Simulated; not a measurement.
# CH7AlSi2: single points with varied inputs, part 2 of 2

Gaussian basis; the settings change from run to run.

### 9 MP2/cc-pVDZ

This run has atoms shaken by 0.08 Å.

in.yaml

```yaml
crystal:
  periodic: [false, false, false]
  atoms:
    - {symbol: Al, position_ang: [-1.714872, 1.267629, -0.081991]}
    - {symbol: Si, position_ang: [0.489924, 0.773787, 1.148359]}
    - {symbol: C, position_ang: [1.599182, -0.175794, 0.107364]}
    - {symbol: Si, position_ang: [0.053912, -1.040141, -0.531912]}
    - {symbol: H, position_ang: [-2.743681, 1.150347, 0.761624]}
    - {symbol: H, position_ang: [-1.469631, 1.817086, -1.463763]}
    - {symbol: H, position_ang: [0.172854, -0.204065, 2.359787]}
    - {symbol: H, position_ang: [2.461726, -0.927114, 0.484462]}
    - {symbol: H, position_ang: [2.095590, 0.264831, -0.682097]}
    - {symbol: H, position_ang: [-0.261389, -0.781586, -1.985477]}
    - {symbol: H, position_ang: [-0.228863, -2.283011, -0.050140]}
basis:
  gaussian: {orbitals: cc-pVDZ}
hamiltonian: {xc: {name: HF}}
correlation: {method: mp2}
```

Started as:

```bash
dft run in.yaml --threads 2 --pin off --events-out ev --progress --plain --max-ram 4352MiB
```

Log:

```text
Functional definition: HF
  name "HF"
  cite "Fock, Z. Phys. 61, 126 (1930) doi:10.1007/BF01340294"
  parent pbe
  exchange = exact_x
  correlation = 0
980 factors; integrals over basis functions are off by at most 1.0e-3 eV
mean field evaluation 1: about -23443.1653 eV, gradient 2.4e1 eV
mean field evaluation 2: about -23443.2358 eV, gradient 2.4e1 eV
mean field evaluation 4: about -23445.4298 eV, gradient 3.3e0 eV
mean field evaluation 8: about -23445.4828 eV, gradient 1.4e-1 eV
mean field -23445.48309655 eV, -861.6056118791 hartree, gradient 4.2e-6 eV, S^2 0.000000; 0 other end points of the search recorded, 0 dependent functions left out
16 core orbitals not correlated: weight in the atoms' cores, before any rotation towards them, 1.000 or more for the frozen orbitals, at most 0.000 for the correlated occupied ones
reference -23445.48309655 eV, -861.6056118791 hartree; 11, 11 occupied and 76, 76 virtual orbitals, 980 factors
second order -11.36077452 eV of doubles, -0.00000000 eV of singles
Total energy: -23456.84387107 eV, -862.0231126420 hartree
```

Wall time 2.4 s (2 threads of Intel Xeon Platinum 8259CL at 2.50GHz, shared host).

### 10 revPBE0/6-31++G**

Options: multiplicity 3, D3(BJ) with three-body dispersion.

in.yaml

```yaml
crystal:
  periodic: [false, false, false]
  atoms:
    - {symbol: Al, position_ang: [-1.599916, 1.223285, -0.084994]}
    - {symbol: Si, position_ang: [0.426674, 0.754683, 1.112202]}
    - {symbol: C, position_ang: [1.639302, -0.252772, 0.049770]}
    - {symbol: Si, position_ang: [0.002838, -0.974851, -0.512114]}
    - {symbol: H, position_ang: [-2.908315, 1.147138, 0.806440]}
    - {symbol: H, position_ang: [-1.530370, 1.935340, -1.500394]}
    - {symbol: H, position_ang: [0.150596, -0.170981, 2.263052]}
    - {symbol: H, position_ang: [2.307158, -0.911549, 0.598136]}
    - {symbol: H, position_ang: [2.159558, 0.309601, -0.721906]}
    - {symbol: H, position_ang: [-0.266490, -0.780864, -1.958145]}
    - {symbol: H, position_ang: [-0.315837, -2.336230, -0.031448]}
basis:
  gaussian: {orbitals: "6-31++G**"}
magnetization: {spin_polarized: true, initial_magnetization: 2}
hamiltonian: {xc: {name: revPBE0}, dispersion: d3bjatm}
output: {forces: true}
```

Same command.

Log:

```text
Functional definition: revPBE0
  name "revPBE0"
  cite "Zhang & Yang, Phys. Rev. Lett. 80, 890 (1998) doi:10.1103/PhysRevLett.80.890"
  cite "Adamo & Barone, J. Chem. Phys. 110, 6158 (1999) doi:10.1063/1.478522"
  cite "Perdew, Burke & Ernzerhof, Phys. Rev. Lett. 77, 3865 (1996) doi:10.1103/PhysRevLett.77.3865"
  parameter a = 0.25
  parameter kappa = 1.245
  parameter beta = 0.06672455060314922
  exchange = (1 - a)*pbe_x(kappa = kappa, mu = beta*pi^2/3) + a*exact_x
  correlation = pbe_c(beta = beta)
1129 factors; integrals over basis functions are off by at most 1.6e-3 eV
mean field evaluation 1: about -23486.1792 eV, gradient 3.8e1 eV
mean field evaluation 2: about -23474.1392 eV, gradient 5.4e1 eV
mean field evaluation 4: about -23493.5563 eV, gradient 2.6e0 eV
mean field evaluation 8: about -23493.7805 eV, gradient 2.0e-1 eV
mean field evaluation 16: about -23493.7816 eV, gradient 2.6e-3 eV
mean field -23493.78161456 eV, -863.3805496779 hartree, gradient 1.0e-5 eV, S^2 2.008918; 0 other end points of the search recorded, 0 dependent functions left out
the calculation of the forces begins
reference -23493.78170526 eV, -863.3805530112 hartree; 28, 26 occupied and 102, 104 virtual orbitals, 1129 factors
Total energy: -23494.38234283 eV, -863.4026260346 hartree
Atom 0 at    -1.599916     1.223285    -0.084994 Å, force    -0.858479    -0.361150    -0.465067 eV/Å
Atom 1 at     0.426674     0.754683     1.112202 Å, force     2.086704     0.926911     2.098713 eV/Å
Atom 2 at     1.639302    -0.252772     0.049770 Å, force    -0.478607     0.127882     0.331842 eV/Å
Atom 3 at     0.002838    -0.974851    -0.512114 Å, force    -0.693722    -0.529289    -1.651259 eV/Å
Atom 4 at    -2.908315     1.147138     0.806440 Å, force    -0.058923    -0.096035     0.036224 eV/Å
Atom 5 at    -1.530370     1.935340    -1.500394 Å, force     0.095217     0.062858    -0.037794 eV/Å
Atom 6 at     0.150596    -0.170981     2.263052 Å, force    -0.166086     0.232702     0.012210 eV/Å
Atom 7 at     2.307158    -0.911549     0.598136 Å, force     0.053521    -0.026342     0.099218 eV/Å
Atom 8 at     2.159558     0.309601    -0.721906 Å, force    -0.083026     0.013984    -0.251390 eV/Å
Atom 9 at    -0.266490    -0.780864    -1.958145 Å, force     0.202528    -0.286036    -0.329265 eV/Å
Atom 10 at    -0.315837    -2.336230    -0.031448 Å, force    -0.099126    -0.065486     0.156566 eV/Å
Dipole moment:     0.363405    -0.267734    -0.067744 e Å
```

Run time: 14 s. Hardware: 2 threads of Intel Xeon Platinum 8259CL at 2.50GHz, shared host; peak memory 0.4 GiB.

Largest force 3.101 eV/Å, dipole 2.19 D, ⟨S²⟩ 2.009.

### 11 The runs in one table

```
                 level  charge  multiplicity               geometry  functions  energy (eV)     time
          SVWN5/STO-3G       0             1                relaxed         39   -23121.814    0.9 s
     CCSD(T)/6-31++G**       0             1                relaxed        130   -23459.071     38 s
       wB97M-V/pcseg-2       0             1                relaxed        230   -23500.612     24 s
   B3LYP5/ANO-RCC-VTZP       0             1                relaxed        230   -23545.361    8.5 s
    B3LYP5/def2-mTZVPP      -1             2  relaxed, point charge        130   -23500.547      6 s
           CCSD/6-31G*       0             1                relaxed         86   -23456.879    3.1 s
B2GP-PLYP/x2c-TZVPPall       0             1                 shaken        255   -23530.856  2.5 min
           MP2/cc-pVDZ       0             1                 shaken        103   -23456.844    2.4 s
     revPBE0/6-31++G**       0             3                relaxed        130   -23494.382     14 s
```

### 12 Outcome

The summary covers parts 1 to 2.

| quantity | value |
| --- | --- |
| runs | 9 |
| quickest | SVWN5/STO-3G, 0.9 s |
| slowest | B2GP-PLYP/x2c-TZVPPall, 2.5 min |
| spread of total energies, same state and geometry | 423.5 eV |
| dipole, same state and geometry | 0.47 to 1.70 D |

B2GP-PLYP/x2c-TZVPPall took 168 times as long as SVWN5/STO-3G. The jobs differ in tasks and options as well as level. The totals spread over 424 eV; they can't be compared across methods or bases. Some of these runs are scalar-relativistic and others not, which shifts the totals of all-electron atoms past neon by eV; core potentials, where a basis has them, take the core out of the total altogether. At the PBE0-D4/def2-TZVP geometry and in the same state, runs without warnings or point charges leave forces up to 1.57 eV/Å (SVWN5/STO-3G), against 11.3 eV/Å where the atoms were moved.
